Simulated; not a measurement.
# Ti4Pb: a trial structure relaxed, part 3 of 4

The task: take a trial cell of Ti4Pb to zero force and stress.

DFT PBE, scalar-relativistic, plane waves, PAW. The steps go on from the part before.

## (5) Final relaxation

The end of the coarse run is made exact in the group found at a tolerance of 0.06 Å and reduced to its primitive cell.

input.yaml reads:

```yaml
crystal:
  lattice:
    - [-3.1131623986, 3.1131623986, 3.1131623986]
    - [3.1131623986, -3.1131623986, 3.1131623986]
    - [3.1131623986, 3.1131623986, -3.1131623986]
  atoms:
    - { symbol: Ti, position: [0.0, 0.5, 0.0], spin: 0.67 }
    - { symbol: Ti, position: [0.5, 0.5, 0.5], spin: 0.67 }
    - { symbol: Ti, position: [0.0, 0.0, 0.5], spin: 0.67 }
    - { symbol: Ti, position: [0.5, 0.0, 0.0], spin: 0.67 }
    - { symbol: Pb, position: [0.0, 0.0, 0.0] }
basis:
  ecutwfc: 420
kpoints:
  mp_grid: { grid: [8, 8, 8] }
hamiltonian:
  xc: pbe
scf:
  occupations: { method: gaussian, width: 0.1 }
output:
  forces: true
  stress: true
  eigenvalues: true
  populations: true
magnetization:
  spin_polarized: true
relax:
  adjacent_minimum: "off"
  f_tol: 0.01
  max_steps: 80
  cell: { stress_tol: 0.05 }
```

Command:

```console
$ dft run input.yaml --threads 1 --pin off --max-ram 2560MiB --backend cpu --events-out ev --progress --plain --runs-dir out
```

What it wrote:

```text
Warning: RAYON_NUM_THREADS=1 ignored (pool sized by the plan → 1); use --threads N
Engine: dft, aarch64-unknown-linux-gnu
Pseudopotentials: kind: paw
Pseudopotential: Ti, paw, valence charge 12, recommended cutoff 420 eV (normal), Ti.paw
Pseudopotential: Pb, paw, valence charge 14, recommended cutoff 420 eV (normal), Pb.paw
Functional definition: PBE
  parameter kappa = 0.804
  parameter beta = 0.06672455060314922
  exchange = pbe_x(kappa = kappa, mu = beta*pi^2/3)
  correlation = pbe_c(beta = beta)
Crystal: 5 atoms, lattice volume = 120.688 Å³
Basis set: ecut = 420 eV, 2347 PW (Γ), exchange–correlation on 80×80×80 points (8 copies of the dense FFT grid, shifted against one another)
Bands: 39, of which v1, the nominal top of the filled ones, is band 31 counted from 1 (30 counted from 0)
Symmetry: 48 space group operations
Space group: Im-3m (ITA 229), of the structure as read, at distance tolerance 4.9e-5 Å
Magnetic group: BNS 229.140 (UNI 1642), of the structure as read, at distance tolerance 4.9e-5 Å
k-points: 29 of 512
Non-local potential: Ti, projectors of the file, l = 0: 3, l = 1: 2, l = 2: 3, l = 3: 1
Non-local potential: Pb, projectors of the file, l = 0: 2, l = 1: 2, l = 2: 2, l = 3: 2
PAW form: soft (Blöchl's): semilocal exchange-correlation on the pseudo side does not see the compensation charge
PAW one-centre angular grid: Ti, 590 points (default); XC on 64 Gauss nodes
PAW one-centre angular grid: Pb, 590 points (default); XC on 64 Gauss nodes
Initial density: superposition of atomic densities (chi_scale 0.1, normalization cell, long waves kept (reshape's long-wave potential 0.00 eV rms))
Starting moments: Σ|m| = 2.68 μB on 4 of 5 sites
Initial wavefunctions: pseudopotential atomic-orbital guess
Functional: x = pbe(κ = 0.804, μ = 0.2195149727645171), c = pbe(β = 0.06672455060314922)
SCF iter   1: F=—  HF=-21898.998143 eV  |F-HF|=—  |Δ(HF+E_count)|=         —  Δρ=2.31e-2 (↑2.31e-2 ↓2.08e-2)  dr2=2.46e0  dr2_m=5.73e-2  M=2.648 μB ∫|m|=2.660 μB  β_m=0.30  ethr=3.10e-3  ⟨swp⟩=5.4  Hψ=9337  notcnv=0
Mixer restart at iter 1: flushing history
preconditioner: auto → Kerker (q_TF=auto, 2.442 Å⁻¹)  [metal: Δε(μ)=0.005 eV  Ē_g=7.431 eV  σ=0.100 eV  W_gap=0.03  n_scr=18 (ndim 8)  ℏωp=18.5 eV  f_vac=0.000  D(μ)=10.32/eV (n_scr^D=134)]
spin=Collinear: Kerker preconditioning applied to the charge; magnetization (m = ρ↑ − ρ↓) channel mixes plain (no charge-response kernel on spin).
SCF iter   2: F=—  HF=-21899.447767 eV  |F-HF|=—  |Δ(HF+E_count)|=   4.50e-1  Δρ=1.67e-2 (↑1.67e-2 ↓1.35e-2)  dr2=1.06e0  dr2_m=3.53e-2  M=2.732 μB ∫|m|=2.746 μB  β_m=0.56  ethr=3.10e-3  ⟨swp⟩=2.3  Hψ=3791  notcnv=0  defer=84
SCF iter   3: F=—  HF=-21899.723773 eV  |F-HF|=—  |Δ(HF+E_count)|=   2.76e-1  Δρ=5.48e-3 (↑5.48e-3 ↓3.73e-3)  dr2=4.42e-2  dr2_m=4.15e-3  M=2.924 μB ∫|m|=2.941 μB  β_m=0.74  ethr=1.71e-3  ⟨swp⟩=2.6  Hψ=3577  notcnv=0  defer=84
SCF iter   4: F=—  HF=-21899.753657 eV  |F-HF|=—  |Δ(HF+E_count)|=         —  Δρ=3.26e-3 (↑2.29e-3 ↓3.26e-3)  dr2=7.62e-3  dr2_m=6.49e-3  M=3.230 μB ∫|m|=3.248 μB  β_m=0.74  ethr=7.13e-5  ⟨swp⟩=2.3  Hψ=3832  notcnv=0  defer=85
Mixer restart at iter 4: flushing history
SCF iter   5: F=—  HF=-21899.761585 eV  |F-HF|=—  |Δ(HF+E_count)|=   7.93e-3  Δρ=2.94e-3 (↑2.94e-3 ↓2.30e-3)  dr2=1.10e-3  dr2_m=7.37e-3  M=3.425 μB ∫|m|=3.447 μB  β_m=0.87  ethr=1.23e-5  ⟨swp⟩=2.1  Hψ=4342  notcnv=0  defer=84
SCF iter   6: F=—  HF=-21899.764181 eV  |F-HF|=—  |Δ(HF+E_count)|=   2.60e-3  Δρ=2.03e-3 (↑1.84e-3 ↓2.03e-3)  dr2=1.94e-4  dr2_m=4.10e-3  M=3.579 μB ∫|m|=3.606 μB  β_m=0.54  ethr=1.77e-6  ⟨swp⟩=2.2  Hψ=4325  notcnv=0  defer=78
SCF iter   7: F=—  HF=-21899.766922 eV  |F-HF|=—  |Δ(HF+E_count)|=   2.74e-3  Δρ=1.31e-3 (↑1.31e-3 ↓1.17e-3)  dr2=1.06e-4  dr2_m=1.66e-3  M=3.750 μB ∫|m|=3.784 μB  β_m=0.85  ethr=3.13e-7  ⟨swp⟩=3.0  Hψ=4659  notcnv=0  defer=78
SCF iter   8: F=—  HF=-21899.768067 eV  |F-HF|=—  |Δ(HF+E_count)|=   1.14e-3  Δρ=3.10e-4 (↑3.10e-4 ↓2.71e-4)  dr2=1.58e-5  dr2_m=8.85e-5  M=3.929 μB ∫|m|=3.973 μB  β_m=0.90  ethr=1.71e-7  ⟨swp⟩=3.2  Hψ=4839  notcnv=0  defer=74
SCF iter   9: F=—  HF=-21899.768075 eV  |F-HF|=—  |Δ(HF+E_count)|=   7.79e-6  Δρ=4.34e-5 (↑2.19e-5 ↓4.34e-5)  dr2=2.53e-6  dr2_m=8.14e-7  M=3.907 μB ∫|m|=3.950 μB  β_m=0.95  ethr=2.55e-8  ⟨swp⟩=2.6  Hψ=4178  notcnv=0  defer=71
SCF iter  10: F=—  HF=-21899.768078 eV  |F-HF|=—  |Δ(HF+E_count)|=   3.46e-6  Δρ=1.54e-5 (↑7.69e-6 ↓1.54e-5)  dr2=4.18e-7  dr2_m=8.45e-8  M=3.910 μB ∫|m|=3.953 μB  β_m=0.97  ethr=4.09e-9  ⟨swp⟩=2.5  Hψ=4121  notcnv=0  defer=71
SCF iter  11: F=—  HF=-21899.768078 eV  |F-HF|=—  |Δ(HF+E_count)|=   4.43e-7  Δρ=6.40e-6 (↑5.78e-6 ↓6.40e-6)  dr2=2.43e-8  dr2_m=3.70e-8  M=3.911 μB ∫|m|=3.954 μB  β_m=0.99  ethr=6.75e-10  ⟨swp⟩=2.5  Hψ=4261  notcnv=0  defer=71
SCF iter  12: F=—  HF=-21899.768078 eV  |F-HF|=—  |Δ(HF+E_count)|=   2.96e-8  Δρ=2.83e-6 (↑2.83e-6 ↓2.74e-6)  dr2=1.01e-9  dr2_m=8.39e-9  M=3.911 μB ∫|m|=3.955 μB  β_m=0.99  ethr=3.92e-11  ⟨swp⟩=2.1  Hψ=4014  notcnv=0  defer=71
SCF iter  13: F=-21899.768079 eV  HF=-21899.768079 eV  |F-HF|=1.06e-10  |Δ(HF+E_count)|=   3.39e-9  Δρ=4.45e-7 (↑4.45e-7 ↓3.75e-7)  dr2=5.34e-11  dr2_m=1.77e-10  M=3.911 μB ∫|m|=3.955 μB  ethr=1.63e-12  ⟨swp⟩=7.0  Hψ=9242  notcnv=0
SCF 1 converged in 13 iterations: F = -21899.768079 eV  dr2 = 5.34e-11
relax step   1: F+E_penalty+E_count = -21899.76807850 eV  Δ(F+E_penalty+E_count) = +0.000e0 eV  max|allowed force component| = 1.946e-29 eV/Å  Δτ_max = 0.0000 Å  P = +1.264 GPa  Ω = 120.688 Å³  (13 SCF iters, dr2 threshold 1.00e-7 eV, accepted)
Crystal: 5 atoms, lattice volume = 124.634 Å³
Basis set: ecut = 420 eV, 2491 PW (Γ), exchange–correlation on 80×80×80 points (8 copies of the dense FFT grid, shifted against one another)
Initial density: handed on by an earlier stage of this run
Starting moments: Σ|m| = 2.68 μB on 4 of 5 sites; this step starts from the density that it was given
Initial wavefunctions: those handed on with the density
iter 1 solved again at ethr=2.67e-6 eV; its pass at ethr=3.10e-3 eV (dr2=1.66e-3 eV) is discarded
SCF iter   1: F=—  HF=-21899.764447 eV  |F-HF|=—  |Δ(HF+E_count)|=         —  Δρ=1.81e-3 (↑1.81e-3 ↓1.55e-3)  dr2=2.34e-3  dr2_m=2.76e-3  M=4.089 μB ∫|m|=4.133 μB  β_m=0.65  ethr=2.67e-6  ⟨swp⟩=3.0  Hψ=12815  notcnv=0
preconditioner: auto → Kerker (q_TF=auto, 2.039 Å⁻¹)  [metal: Δε(μ)=0.016 eV  Ē_g=7.983 eV  σ=0.100 eV  W_gap=0.09  n_scr=18 (ndim 8)  ℏωp=18.2 eV  f_vac=0.000  D(μ)=8.11/eV (n_scr^D=78)]
spin=Collinear: Kerker preconditioning applied to the charge; magnetization (m = ρ↑ − ρ↓) channel mixes plain (no charge-response kernel on spin).
SCF iter   2: F=—  HF=-21899.768737 eV  |F-HF|=—  |Δ(HF+E_count)|=   4.29e-3  Δρ=8.68e-4 (↑6.44e-4 ↓8.68e-4)  dr2=5.75e-4  dr2_m=5.40e-4  M=4.093 μB ∫|m|=4.140 μB  β_m=0.65  ethr=2.67e-6  ⟨swp⟩=2.0  Hψ=2995  notcnv=0
SCF iter   3: F=—  HF=-21899.771581 eV  |F-HF|=—  |Δ(HF+E_count)|=   2.84e-3  Δρ=2.97e-4 (↑2.54e-4 ↓2.97e-4)  dr2=1.41e-4  dr2_m=5.97e-5  M=4.097 μB ∫|m|=4.148 μB  β_m=0.77  ethr=9.28e-7  ⟨swp⟩=3.0  Hψ=4351  notcnv=0
SCF iter   4: F=—  HF=-21899.771597 eV  |F-HF|=—  |Δ(HF+E_count)|=   1.61e-5  Δρ=1.16e-4 (↑5.63e-5 ↓1.16e-4)  dr2=2.90e-5  dr2_m=6.56e-6  M=4.102 μB ∫|m|=4.153 μB  β_m=0.88  ethr=2.27e-7  ⟨swp⟩=3.0  Hψ=4462  notcnv=0
SCF iter   5: F=—  HF=-21899.771602 eV  |F-HF|=—  |Δ(HF+E_count)|=   4.61e-6  Δρ=6.43e-5 (↑6.43e-5 ↓3.01e-5)  dr2=4.78e-6  dr2_m=1.86e-6  M=4.107 μB ∫|m|=4.159 μB  β_m=0.94  ethr=4.68e-8  ⟨swp⟩=3.2  Hψ=4504  notcnv=0
SCF iter   6: F=—  HF=-21899.771615 eV  |F-HF|=—  |Δ(HF+E_count)|=   1.30e-5  Δρ=1.94e-5 (↑1.94e-5 ↓1.37e-5)  dr2=3.96e-7  dr2_m=2.46e-7  M=4.110 μB ∫|m|=4.162 μB  β_m=0.97  ethr=7.71e-9  ⟨swp⟩=2.2  Hψ=3855  notcnv=0
SCF iter   7: F=-21899.771615 eV  HF=-21899.771615 eV  |F-HF|=5.30e-9  |Δ(HF+E_count)|=   4.29e-7  Δρ=3.15e-6 (↑3.15e-6 ↓2.91e-6)  dr2=1.60e-8  dr2_m=7.77e-9  M=4.111 μB ∫|m|=4.163 μB  ethr=6.39e-10  ⟨swp⟩=4.1  Hψ=9413  notcnv=0
SCF 2 converged in 7 iterations: F = -21899.771615 eV  dr2 = 1.60e-8
relax step   2: F+E_penalty+E_count = -21899.77161526 eV  Δ(F+E_penalty+E_count) = -3.537e-3 eV  max|allowed force component| = 1.714e-29 eV/Å  Δτ_max = 0.0000 Å  P = -0.891 GPa  Ω = 124.634 Å³  energy of the carried Pulay correction = -3.648e-4 eV  (7 SCF iters, dr2 threshold 5.00e-7 eV, accepted)
Crystal: 5 atoms, lattice volume = 122.972 Å³
iter 1 solved again at ethr=5.51e-7 eV; its pass at ethr=3.10e-3 eV (dr2=3.42e-4 eV) is discarded
SCF iter   1: F=—  HF=-21899.775382 eV  |F-HF|=—  |Δ(HF+E_count)|=         —  Δρ=7.53e-4 (↑7.53e-4 ↓6.36e-4)  dr2=3.98e-4  dr2_m=4.64e-4  M=4.037 μB ∫|m|=4.089 μB  β_m=0.65  ethr=5.51e-7  ⟨swp⟩=2.2  Hψ=13580  notcnv=0
preconditioner: auto → Kerker (q_TF=auto, 2.045 Å⁻¹)  [metal: Δε(μ)=0.020 eV  Ē_g=8.063 eV  σ=0.100 eV  W_gap=0.11  n_scr=18 (ndim 8)  ℏωp=18.3 eV  f_vac=0.000  D(μ)=7.82/eV (n_scr^D=78)]
spin=Collinear: Kerker preconditioning applied to the charge; magnetization (m = ρ↑ − ρ↓) channel mixes plain (no charge-response kernel on spin).
SCF iter   2: F=—  HF=-21899.776091 eV  |F-HF|=—  |Δ(HF+E_count)|=   7.09e-4  Δρ=3.45e-4 (↑2.57e-4 ↓3.45e-4)  dr2=9.74e-5  dr2_m=8.22e-5  M=4.037 μB ∫|m|=4.088 μB  β_m=0.65  ethr=5.51e-7  ⟨swp⟩=2.0  Hψ=2972  notcnv=0
SCF iter   3: F=—  HF=-21899.776565 eV  |F-HF|=—  |Δ(HF+E_count)|=   4.74e-4  Δρ=1.17e-4 (↑9.82e-5 ↓1.17e-4)  dr2=2.34e-5  dr2_m=8.64e-6  M=4.036 μB ∫|m|=4.086 μB  β_m=0.77  ethr=1.57e-7  ⟨swp⟩=2.6  Hψ=3778  notcnv=0
SCF iter   4: F=—  HF=-21899.776568 eV  |F-HF|=—  |Δ(HF+E_count)|=   3.36e-6  Δρ=4.49e-5 (↑2.08e-5 ↓4.49e-5)  dr2=4.85e-6  dr2_m=8.95e-7  M=4.035 μB ∫|m|=4.084 μB  β_m=0.88  ethr=3.77e-8  ⟨swp⟩=3.0  Hψ=4422  notcnv=0
SCF iter   5: F=—  HF=-21899.776569 eV  |F-HF|=—  |Δ(HF+E_count)|=   2.43e-7  Δρ=2.52e-5 (↑2.52e-5 ↓1.19e-5)  dr2=7.49e-7  dr2_m=2.80e-7  M=4.033 μB ∫|m|=4.082 μB  β_m=0.94  ethr=7.81e-9  ⟨swp⟩=3.2  Hψ=4485  notcnv=0
SCF iter   6: F=—  HF=-21899.776570 eV  |F-HF|=—  |Δ(HF+E_count)|=   1.88e-6  Δρ=7.40e-6 (↑7.40e-6 ↓5.20e-6)  dr2=5.67e-8  dr2_m=3.43e-8  M=4.032 μB ∫|m|=4.081 μB  β_m=0.97  ethr=1.21e-9  ⟨swp⟩=2.2  Hψ=3858  notcnv=0
SCF iter   7: F=-21899.776571 eV  HF=-21899.776571 eV  |F-HF|=1.22e-9  |Δ(HF+E_count)|=   6.99e-8  Δρ=1.32e-6 (↑1.32e-6 ↓1.19e-6)  dr2=2.04e-9  dr2_m=1.40e-9  M=4.032 μB ∫|m|=4.081 μB  ethr=9.14e-11  ⟨swp⟩=2.1  Hψ=7736  notcnv=0
SCF 3 converged in 7 iterations: F = -21899.776571 eV  dr2 = 2.04e-9
relax step   3: F+E_penalty+E_count = -21899.77657055 eV  Δ(F+E_penalty+E_count) = -4.955e-3 eV  max|allowed force component| = 7.068e-29 eV/Å  Δτ_max = 0.0000 Å  P = -0.024 GPa  Ω = 122.972 Å³  energy of the carried Pulay correction = -2.126e-4 eV  (7 SCF iters, dr2 threshold 5.00e-7 eV, accepted)
Initial wavefunctions: pseudopotential atomic-orbital guess (no wavefunctions were taken with the density)
iter 1 solved again at ethr=2.66e-7 eV; its pass at ethr=3.10e-3 eV (dr2=1.65e-4 eV) is discarded
SCF iter   1: F=—  HF=-21899.776645 eV  |F-HF|=—  |Δ(HF+E_count)|=         —  Δρ=6.74e-5 (↑6.74e-5 ↓5.85e-5)  dr2=4.71e-7  dr2_m=5.66e-8  M=4.032 μB ∫|m|=4.081 μB  β_m=0.65  ethr=2.66e-7  ⟨swp⟩=4.2  Hψ=15708  notcnv=0
preconditioner: auto → Kerker (q_TF=auto, 2.045 Å⁻¹)  [metal: Δε(μ)=0.008 eV  Ē_g=8.046 eV  σ=0.100 eV  W_gap=0.05  n_scr=18 (ndim 8)  ℏωp=18.3 eV  f_vac=0.000  D(μ)=7.88/eV (n_scr^D=78)]
spin=Collinear: Kerker preconditioning applied to the charge; magnetization (m = ρ↑ − ρ↓) channel mixes plain (no charge-response kernel on spin).
SCF iter   2: F=—  HF=-21899.776758 eV  |F-HF|=—  |Δ(HF+E_count)|=   1.13e-4  Δρ=2.40e-5 (↑2.40e-5 ↓2.09e-5)  dr2=5.92e-8  dr2_m=7.48e-9  M=4.032 μB ∫|m|=4.081 μB  β_m=0.63  ethr=7.60e-10  ⟨swp⟩=2.6  Hψ=3431  notcnv=0
SCF iter   3: F=—  HF=-21899.776775 eV  |F-HF|=—  |Δ(HF+E_count)|=   1.65e-5  Δρ=1.81e-6 (↑1.81e-6 ↓1.65e-6)  dr2=9.96e-10  dr2_m=1.27e-10  M=4.032 μB ∫|m|=4.081 μB  β_m=0.70  ethr=9.55e-11  ⟨swp⟩=1.9  Hψ=2619  notcnv=0
SCF iter   4: F=—  HF=-21899.776775 eV  |F-HF|=—  |Δ(HF+E_count)|=   4.88e-7  Δρ=2.34e-7 (↑1.71e-7 ↓2.34e-7)  dr2=2.51e-10  dr2_m=1.62e-11  M=4.032 μB ∫|m|=4.081 μB  β_m=0.76  ethr=1.61e-12  ⟨swp⟩=3.1  Hψ=4570  notcnv=0
SCF iter   5: F=—  HF=-21899.776775 eV  |F-HF|=—  |Δ(HF+E_count)|=  2.40e-10  Δρ=1.47e-7 (↑1.10e-7 ↓1.47e-7)  dr2=6.32e-11  dr2_m=1.08e-11  M=4.032 μB ∫|m|=4.081 μB  β_m=0.88  ethr=1.00e-12  ⟨swp⟩=2.0  Hψ=2635  notcnv=0
SCF iter   6: F=-21899.776775 eV  HF=-21899.776775 eV  |F-HF|=3.64e-12  |Δ(HF+E_count)|=  3.27e-11  Δρ=5.20e-8 (↑5.20e-8 ↓2.56e-8)  dr2=3.72e-12  dr2_m=8.95e-13  M=4.032 μB ∫|m|=4.081 μB  ethr=1.00e-12  ⟨swp⟩=3.7  Hψ=7479  notcnv=0
SCF 4 converged in 6 iterations: F = -21899.776775 eV  dr2 = 3.72e-12
relax step   4: F+E_penalty+E_count = -21899.77677517 eV  Δ(F+E_penalty+E_count) = -2.046e-4 eV  max|allowed force component| = 5.554e-29 eV/Å  Δτ_max = 0.0000 Å  P = -0.026 GPa  Ω = 122.972 Å³  stress off target by 2.57e-2 GPa  SCF on the basis re-selected at this cell (its energy is not comparable with the rows above)  (6 SCF iters)
basis re-selected at this cell: Δ(F+E_penalty+E_count) = -2.046e-4 eV, ΔP = -0.002 GPa vs the last step (what re-selecting the basis moved, of the pressure what is left beyond the Pulay correction that the steps carried, after the strain that the cell walked since its last selection, with what the two solves' SCF thresholds leave and, on support functions, any second-order correction that the steps lacked; it is no measure of the basis error at this ecutwfc). This SCF's stress stands 2.57e-2 GPa from its target on what of the cell is left free (relax.cell.stress_tol is 5.00e-2 GPa) and its largest allowed force component is 5.55e-29 eV/Å (relax.f_tol is 1.00e-2 eV/Å): within both
SCF converged after 6 iterations
Magnetization: 4.0317 μB (33.0158 up, 28.9842 down)
Absolute magnetization: 4.0831 μB (∫|ρ↑−ρ↓|, with the PAW one-centre terms)
Spin contamination: 0.0358 ħ² per cell (⟨S²⟩ above its minimum at these occupations)
Per-site moments (μB) at R_I (Å): [(0.7258433501731627, 1.1191018857927082), (0.7258433501731625, 1.1191018857927082), (0.7258433501731626, 1.1191018857927082), (0.7258433501731636, 1.1191018857927082), (-0.0030145879766566904, 1.1191018857927082)]
Free energy (F): -21899.776775 eV
Harris-Foulkes:  -21899.776775 eV  (|F-HF|=3.64e-12)
Internal energy: -21899.737363 eV  (E = F + TS)
E sigma→0 (E₀):  -21899.757069 eV
Entropy (-TS):   -0.039412 eV (-7.882 meV/atom)
Fermi energy:    9.685479 eV
--- Per-component energies (eV) ---
  E_band       = -876.094270
  E_kinetic    = 1376.734310
  E_local      = -5526.568606  (includes V_loc(G=0)·N_el)
  E_nonlocal   = 390.059863
  E_hartree    = 2263.801768
  E_xc         = -604.608705
  E_vxc        = -612.594612  (∫ρ·V_xc dr)
  E_paw        = -14604.127567  (= ΣΔE_a)
  E_vpaw       = -1031.329142  (= ΣTr[D̂ρ^β])
  E_aug_tail   = 0.000496  (compensation charges beyond the density's cutoff)
  E_ewald      = -5195.028922
  E_smearing   = -0.039412  (= −TS)
  E_closure    = 0.000000  (closes the sum)
  Σ components = -21899.776775   (vs F -21899.776775, Δ=0.00e0)
--- Forces (eV/Å), atoms counted from 1 ---
  atom   1  Ti     0.00000000     0.00000000     0.00000000
  atom   2  Ti     0.00000000     0.00000000     0.00000000
  atom   3  Ti     0.00000000    -0.00000000    -0.00000000
  atom   4  Ti     0.00000000    -0.00000000    -0.00000000
  atom   5  Pb    -0.00000000     0.00000000     0.00000000
  max |Σ_I F_I| component: 1.99e-28 eV/Å
--- Stress (GPa, compression-positive) ---
       -0.025742       0.000000       0.000000
        0.000000      -0.025742      -0.000000
        0.000000      -0.000000      -0.025742
  P = ⅓ Tr σ = -0.0257 GPa (-0.257 kbar)
--- Band table (eV; the first three rows and the last of 58) ---
  k-point 0 ↑: bands = ["-47.8527", "-47.8193", "-47.8193", "-47.8193", "-24.1972", "-24.1972", "-24.1972", "-24.1777", "-24.1777", "-24.1777", "-24.0279", "-24.0279", "-24.0279", "-24.0041", "-23.9963", "-23.9963", "-7.3404", "-7.3404", "-7.3404", "-7.1667", "-7.1667", "-0.5612", "6.4099", "8.1638", "8.1638", "8.4011", "8.4011", "8.5289", "8.5289", "8.5289", "8.7174", "8.7174", "8.7174", "10.6997", "10.6997", "10.6997", "10.7991", "10.7991", "10.7991"]
  k-point 1 ↑: bands = ["-47.8514", "-47.8206", "-47.8193", "-47.8193", "-24.1959", "-24.1946", "-24.1901", "-24.1748", "-24.1744", "-24.1708", "-24.0348", "-24.0340", "-24.0269", "-24.0108", "-24.0031", "-23.9985", "-7.3397", "-7.3338", "-7.3275", "-7.1652", "-7.1651", "-0.4814", "6.3864", "7.8585", "7.8926", "7.9821", "8.3377", "8.4301", "8.4483", "8.7685", "8.8092", "8.9995", "9.0602", "10.6010", "10.7155", "10.7251", "10.7545", "10.7880", "10.9075"]
  k-point 2 ↑: bands = ["-47.8477", "-47.8241", "-47.8194", "-47.8193", "-24.1949", "-24.1910", "-24.1697", "-24.1632", "-24.1612", "-24.1509", "-24.0541", "-24.0512", "-24.0322", "-24.0238", "-24.0226", "-24.0027", "-7.3378", "-7.3178", "-7.2959", "-7.1616", "-7.1613", "-0.2719", "6.0956", "7.3502", "7.5054", "7.5649", "8.4647", "8.5178", "8.6002", "8.9133", "9.0440", "9.1351", "9.3512", "10.2497", "10.3444", "10.4697", "10.7418", "10.8388", "10.9288"]
  k-point 28 ↓: bands = ["-47.1580", "-47.1580", "-47.1580", "-47.1263", "-23.5852", "-23.5059", "-23.5059", "-23.4953", "-23.4953", "-23.4953", "-23.3499", "-23.3499", "-23.3499", "-23.3226", "-23.3226", "-23.3226", "-7.2437", "-7.2437", "-7.2437", "-7.1438", "-7.1438", "0.7446", "5.9135", "5.9135", "5.9135", "9.0867", "9.0867", "9.0867", "9.2689", "9.2689", "9.6654", "9.6654", "9.6654", "10.5638", "10.5638", "10.5638", "11.0118", "11.0118", "11.0118"]
--- Relaxed structure (3 steps of the walk, 3 accepted, 1 SCFs on fresh bases) ---
  F+E_penalty+E_count = -21899.77677517 eV   max|allowed force component| = 5.554e-29 eV/Å   (the final SCF, on the basis selected at the relaxed cell)
  cell:  # Å, volume = 122.9717 Å³
    - [-3.132672848548063, 3.132672848548063, 3.132672848548063]
    - [3.132672848548063, -3.132672848548063, 3.132672848548063]
    - [3.132672848548063, 3.132672848548063, -3.132672848548063]
  atoms:
    - { symbol: Ti, position: [0.0, 0.49999999999999994, 0.0] }
    - { symbol: Ti, position: [0.49999999999999994, 0.49999999999999994, 0.49999999999999994] }
    - { symbol: Ti, position: [0.0, 0.0, 0.49999999999999994] }
    - { symbol: Ti, position: [0.49999999999999994, 0.0, 0.0] }
    - { symbol: Pb, position: [6.444177233849316e-37, -3.254309503086477e-36, -5.4453297625597393e-36] }
--- Löwdin populations: 5 sites ---
  site symbol       q [e]    m [muB]
     0     Ti     11.6015     0.9899
     1     Ti     11.6015     0.9899
     2     Ti     11.6015     0.9899
     3     Ti     11.6015     0.9899
     4     Pb     14.8827    -0.0261
  spilling = 0.011473 (of n_electrons = 62.000000)
```

It took 73 s on 1 thread of Arm Neoverse V2, shared host; peak memory 0.55 GiB.

The steps of the relaxation:

| step | E - E(step 1) (eV/cell) | largest force component (eV/Å) | pressure (GPa) | volume (Å³) |
| --- | --- | --- | --- | --- |
| 1 | 0.0000 | 0.0000 | 1.26 | 120.69 |
| 2 | -0.0035 | 0.0000 | -0.89 | 124.63 |
| 3 | -0.0085 | 0.0000 | -0.02 | 122.97 |
| 4 | -0.0087 | 0.0000 | -0.03 | 122.97 |

Step 1 is the start. Step 4 repeats the geometry before it on a plane-wave basis chosen anew for that cell, so its energy need not be comparable with the rows above.

Lengths and angles in the start's conventional setting:

|  | before | after | change |
| --- | --- | --- | --- |
| a (Å) | 6.226 | 6.265 | +0.6 % |
| b (Å) | 6.226 | 6.265 | +0.6 % |
| c (Å) | 6.226 | 6.265 | +0.6 % |
| volume (Å³/atom) | 24.14 | 24.59 | +1.9 % |
| shortest distance (Å) | 2.696 | 2.713 | +0.6 % |
| space group (0.01 Å) | Im-3m | Im-3m | same |

The run keeps the 48 symmetry operations of the start, so it could not have lowered the symmetry.

By site:

```tsv
atom	moment in the atom's sphere (μB)	Löwdin electrons
Ti1	0.73	11.60
Ti2	0.73	11.60
Ti3	0.73	11.60
Ti4	0.73	11.60
Pb5	0.00	14.88
```

The Löwdin counts miss 0.71 of the 62 electrons, which the atomic orbitals do not span, so they are no charges.

[end of part 3 of 4]
